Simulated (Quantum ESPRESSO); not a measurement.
RuW in Quantum ESPRESSO: the effect of target pressure

RuW:

```
W Ru
1.0
     2.76681    0.00000    0.00000
    -1.38340    2.39613    0.00000
     0.00000    0.00000    4.46224
W Ru
1 1
Direct
  0.66667 0.33333 0.00000
  0.00000 0.00000 0.50000
```

The cell comes from a database or a generator and needn't be the stable form of this composition.

Alike in all runs:

```yaml
Program: Quantum ESPRESSO 7.5
Task: relaxation of cell and atoms
Functional: PBEsol
Potentials_or_basis: GBRV 1.5 PBEsol
Cutoff: 871 eV
Density_cutoff: 7007 eV
k_mesh: 11 × 11 × 6
Occupations: fermi-dirac, width 0.05 eV
Spin: no spin polarisation
```

Each run relaxes the cell or the atoms first.

Task: One run gave: relaxed volume 14.12 Å³/atom. Which target pressure did it use?
A. 2 GPa
B. 30 GPa
C. 0 GPa
D. 10 GPa
E. 5 GPa

Result: D.

```tsv
target pressure	relaxed volume (Å³/atom)
0 GPa	14.53
2 GPa	14.45
5 GPa	14.32
10 GPa	14.12
20 GPa	13.77
30 GPa	13.45
```

Timing: 6 timed runs behind this (PBEsol cell relaxation; inputs of 2 atoms) took 5.3 to 5.8 min of wall time each (median 5.5 min), on 2 MPI ranks of Intel Xeon at 2.5 GHz (Skylake/Cascade Lake). The hosts were shared, so the times are rough.
